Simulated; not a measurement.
# Fe: stress in a strained cell

Fe is deformed so: equal xx and yy strain of -3 %. What stress and forces result, by LAPW, PAW and all-electron datasets made for the crystal?

Computed with an electronic-structure code (DFT PBEsol, scalar-relativistic, unless a step's input says otherwise).

**1. The system as given**

It takes space group P6_3/mmc (No. 194, hexagonal). Conventional cell: a = 2.434 Å, b = 2.434 Å, c = 3.842 Å, α = 90.00°, β = 90.00°, γ = 120.00°. Around Fe (site symmetry -6m2) lie 12 Fe at 2.38 to 2.43 Å.

As a file:

```xyz
2
Lattice="2.4342 0.0000 0.0000 -1.2171 2.1080 0.0000 0.0000 0.0000 3.8419" Properties=species:S:1:pos:R:3 pbc="T T T"
Fe    0.0000    1.4054    0.9605
Fe    1.2171    0.7027    2.8815
```

Atoms are numbered in the order of the input: Fe1, Fe2.

**2. After the deformation**

Space group P6_3/mmc before, P6_3/mmc after.

**3. All-electron LAPW**

input.yaml

```yaml
crystal:
  lattice:
    - [2.3611328578, 0.0, 0.0]
    - [-1.1805664289, 2.0448010365, 0.0]
    - [0.0, 0.0, 3.84193447]
  atoms:
    - { symbol: Fe, position: [0.3333333333, 0.6666666667, 0.25] }
    - { symbol: Fe, position: [0.6666666667, 0.3333333333, 0.75] }
kpoints:
  mp_grid: { grid: [17, 17, 10] }
  band_path:
    path:
      - [0.0, 0.0, 0.0]
      - [0.5, 0.0, 0.0]
      - [0.3333333333, 0.3333333333, 0.0]
      - [0.0, 0.0, 0.0]
      - [0.0, 0.0, 0.5]
      - [0.5, 0.0, 0.5]
      - [0.3333333333, 0.3333333333, 0.5]
      - [0.0, 0.0, 0.5]
      - [0.5, 0.0, 0.5]
    npoints: 5
scf:
  occupations: { method: fermi_dirac, width: 0.08 }
hamiltonian:
  xc: pbesol
  pseudopotentials: { kind: all_electron, lapw: { basis_error: 0.00025 } }
output:
  forces: true
  stress: true
  eigenvalues: true
```

On the command line:

```
dft run input.yaml --threads 1 --pin off --max-ram 3072MiB --backend cpu --events-out ev --progress --plain --runs-dir out
```

Output, shortened:

```text
LAPW: plane waves up to 10.250 Å⁻¹, error target 2.5e-4 eV per atom; small_component_spin mean_spin; Fe in spheres of 1.178 Å, 16 of its electrons in bands, Dirac shells []
[...]
Pseudopotentials: kind: all_electron
Pseudopotential: Fe, LAPW, valence charge 16, Koelling and Harmon's equation, gaussian nucleus
Functional definition: PBEsol
[...]
Crystal: 2 atoms, lattice volume = 18.549 Å³
Basis set: ecut = 400.2526044867773 eV, 325 PW (Γ), exchange–correlation at level 2
Bands: 20, of which v1, the nominal top of the filled ones, is band 16 counted from 1 (15 counted from 0)
Symmetry: 24 space group operations
Space group: P63/mmc (ITA 194), of the structure as read, at distance tolerance 2.6e-5 Å
k-points: 198 of 2890
[...]
SCF iter   1: F=—  HF=-69205.470686 eV  |F-HF|=—  |Δ(HF+E_count)|=         —  Δρ=3.12e-2  dr2=6.34e-2  ethr=1.97e-4  ⟨swp⟩=3.2  Hψ=56264  notcnv=0
[...]
SCF iter   6: F=-69204.946700 eV  HF=-69204.946700 eV  |F-HF|=7.41e-8  |Δ(HF+E_count)|=   2.94e-7  Δρ=1.07e-5  dr2=1.36e-8  ethr=2.09e-9  ⟨swp⟩=2.0  Hψ=12717  notcnv=0
[...]
NSCF: frozen V_eff on 41 k-points
SCF converged after 6 iterations
Free energy (F): -69204.946700 eV
[...]
E sigma→0 (E₀):  -69204.922133 eV
Entropy (-TS):   -0.049134 eV (-24.567 meV/atom)
Fermi energy:    23.561367 eV
[...]
--- Forces (eV/Å), atoms counted from 1 ---
  atom   1  Fe    -0.00000000     0.00000000     0.00000000
  atom   2  Fe    -0.00000000    -0.00000000     0.00000000
[...]
--- Stress (GPa, compression-positive) ---
       26.329677       0.000000      -0.000000
        0.000000      26.329677      -0.000000
       -0.000000      -0.000000      10.250647
  P = ⅓ Tr σ = 20.9700 GPa (209.700 kbar)
--- Band table (eV; the first three rows and the last of 198) ---
  k-point 0: bands = ["-63.5561", "-63.3752", "-30.1102", "-29.3635", "-29.3635", "-29.2586", "-29.2507", "-29.2507", "13.9657", "17.9525", "21.5837", "21.6637", "21.6637", "22.1584", "22.1584", "22.7502", "22.7502", "23.6386", "24.3972", "24.3972", "32.8634", "45.8774", "49.3424", "49.5087"]
[...]
```

It took 37 s on 1 thread of Intel Xeon Platinum 8488C (Sapphire Rapids), shared host; peak memory 0.72 GiB.

Read from it: pressure 20.97 GPa; no gap.

**4. PAW with frozen cores**

input.yaml

```yaml
crystal:
  lattice:
    - [2.3611328578, 0.0, 0.0]
    - [-1.1805664289, 2.0448010365, 0.0]
    - [0.0, 0.0, 3.84193447]
  atoms:
    - { symbol: Fe, position: [0.3333333333, 0.6666666667, 0.25] }
    - { symbol: Fe, position: [0.6666666667, 0.3333333333, 0.75] }
kpoints:
  mp_grid: { grid: [17, 17, 10] }
scf:
  occupations: { method: fermi_dirac, width: 0.08 }
hamiltonian:
  xc: pbesol
  pseudopotentials: { kind: paw }
output:
  forces: true
  stress: true
  eigenvalues: true
  efg: { contact_densities: true }
```

On the command line:

```
dft run input.yaml --threads 1 --pin off --max-ram 3072MiB --backend cpu --events-out ev --progress --plain --runs-dir out
```

Output, shortened:

```text
[...]
Pseudopotentials: kind: paw
Pseudopotential: Fe, paw, valence charge 16, recommended cutoff 420 eV (normal)
[... 1 set-up line as earlier in the session ...]
[...]
Crystal: 2 atoms, lattice volume = 18.549 Å³
Basis set: ecut = 420 eV, 373 PW (Γ), exchange–correlation on 32×32×54 points (8 copies of the dense FFT grid, shifted against one another)
Bands: 20, of which v1, the nominal top of the filled ones, is band 16 counted from 1 (15 counted from 0)
[... 2 set-up lines as earlier in the session ...]
k-points: 198 of 2890
[...]
SCF iter   1: F=—  HF=-8897.708007 eV  |F-HF|=—  |Δ(HF+E_count)|=         —  Δρ=2.67e-2  dr2=7.40e-2  ethr=1.77e-3  ⟨swp⟩=5.4  Hψ=34008  notcnv=0  defer=94
[...]
Free energy (F): -8897.691421 eV
[...]
E sigma→0 (E₀):  -8897.666882 eV
Entropy (-TS):   -0.049077 eV (-24.538 meV/atom)
Fermi energy:    23.414641 eV
[...]
--- Forces (eV/Å), atoms counted from 1 ---
  atom   1  Fe    -0.00000000     0.00000000     0.00000000
  atom   2  Fe    -0.00000000    -0.00000000     0.00000000
[...]
--- Stress (GPa, compression-positive) ---
       26.445535       0.000000       0.000000
       -0.000000      26.445535      -0.000000
        0.000000      -0.000000      10.394963
  P = ⅓ Tr σ = 21.0953 GPa (210.953 kbar)
--- PAW observables at the nuclei: V_zz in 10²¹ V/m², potentials from the cell's mean, atoms counted from 1 ---
  atom   1  Fe V_zz =    -0.032474   η = 0.0000   by run symmetry: allowed
            electrostatic potential = -3217.310221 V   contact ρ = 100361.792856 e/Å³
  atom   2  Fe V_zz =    -0.032474   η = 0.0000   by run symmetry: allowed
            electrostatic potential = -3217.310221 V   contact ρ = 100361.792856 e/Å³
--- Band table (eV; the first three rows and the last of 198) ---
[... band rows left out ...]
[...]
```

It took 4.4 s on 1 thread of Intel Xeon Platinum 8488C (Sapphire Rapids), shared host; peak memory 0.42 GiB.

Result: pressure 21.10 GPa; no gap; Vzz Fe1 -0.03 (η = 0.00) (10²¹ V/m²).

**5. All-electron PAW on datasets made for the crystal**

input.yaml, as its differences from that of step 4:

```diff
@@ -14,3 +14,3 @@
   xc: pbesol
-  pseudopotentials: { kind: paw }
+  pseudopotentials: { kind: all_electron, datasets: crystal }
 output:
```

On the command line:

```
dft run input.yaml --threads 1 --pin off --max-ram 3072MiB --backend cpu --events-out ev --progress --plain --runs-dir out
```

Output, shortened:

```text
[...]
band count auto-derived: 13 (N_el = 16.0; filled up to band 8; 12 by the electrons, moments and atoms)
[...]
[... 1 set-up line as earlier in the session ...]
Pseudopotential: Fe, paw, valence charge 16, recommended cutoff 380 eV (normal), Koelling and Harmon's equation, gaussian nucleus
[... 1 set-up line as earlier in the session ...]
[...]
Crystal: 2 atoms, lattice volume = 18.549 Å³
Basis set: ecut = 380 eV, 313 PW (Γ), exchange–correlation on 32×32×50 points (8 copies of the dense FFT grid, shifted against one another)
Bands: 13, of which v1, the nominal top of the filled ones, is band 8 counted from 1 (7 counted from 0)
[... 2 set-up lines as earlier in the session ...]
k-points: 198 of 2890
[...]
        0.000000      -0.000000      10.247920
  P = ⅓ Tr σ = 20.9701 GPa (209.701 kbar)
  It holds what live shells' own plane waves past their cutoff add
--- PAW observables at the nuclei: V_zz in 10²¹ V/m², potentials from the cell's mean, atoms counted from 1 ---
  atom   1  Fe V_zz =    -0.005064   η = 0.0000   by run symmetry: allowed
            electrostatic potential = -3215.923752 V   contact ρ = 100422.919824 e/Å³
  atom   2  Fe V_zz =    -0.005064   η = 0.0000   by run symmetry: allowed
            electrostatic potential = -3215.923752 V   contact ρ = 100422.919824 e/Å³
--- Band table (eV; the first three rows and the last of 198) ---
  k-point 0: bands = ["13.9657", "17.9525", "21.5838", "21.6639", "21.6639", "22.1586", "22.1586", "22.7503", "22.7503", "23.6385", "24.3973", "24.3973", "32.8635"]
[...]
  guard bands above this table: 0 of the run's 13 bands, where the rule asks 2: the bands that hold charge and the lowest empty level above them stay in the table. A level can be missing at the table's top as with no guard band: raise scf.n_extra_bands
```

Wall time 27 s (1 thread of Intel Xeon Platinum 8488C (Sapphire Rapids), shared host); peak memory 0.62 GiB.

Read from it: pressure 20.97 GPa.

**6. Stress and forces compared**

Stress (GPa, compression positive):

| method | xx | yy | zz | yz | xz | xy |
| --- | --- | --- | --- | --- | --- | --- |
| LAPW | 26.33 | 26.33 | 10.25 | 0.00 | 0.00 | 0.00 |
| PAW | 26.45 | 26.45 | 10.39 | 0.00 | 0.00 | 0.00 |
| crystal datasets | 26.33 | 26.33 | 10.25 | 0.00 | 0.00 | 0.00 |

| method | pressure (GPa) | Vzz Fe1 (10²¹ V/m²) | SCF cycles, all passes |
| --- | --- | --- | --- |
| LAPW | 20.97 | – | 6 |
| PAW | 21.10 | -0.03 | 6 |
| crystal datasets | 20.97 | -0.01 | 8 |

**7. Results**

| quantity | value |
| --- | --- |
| pressure | LAPW 20.97, PAW 21.10, crystal datasets 20.97 GPa |
| largest shear or deviatoric stress (LAPW) | 10.72 GPa |

**Reading.** The largest part of the stress beyond the pressure is 10.72 GPa in size, in the zz component; the atoms are carried along and not relaxed. No run of the undeformed cell stands beside it, so the pressure holds what the given cell had before the change. PAW: stress within 0.14 GPa of LAPW. Crystal datasets: stress within 0.01 GPa of LAPW. Spin polarisation is left out here, though a magnetic state may lie well lower.

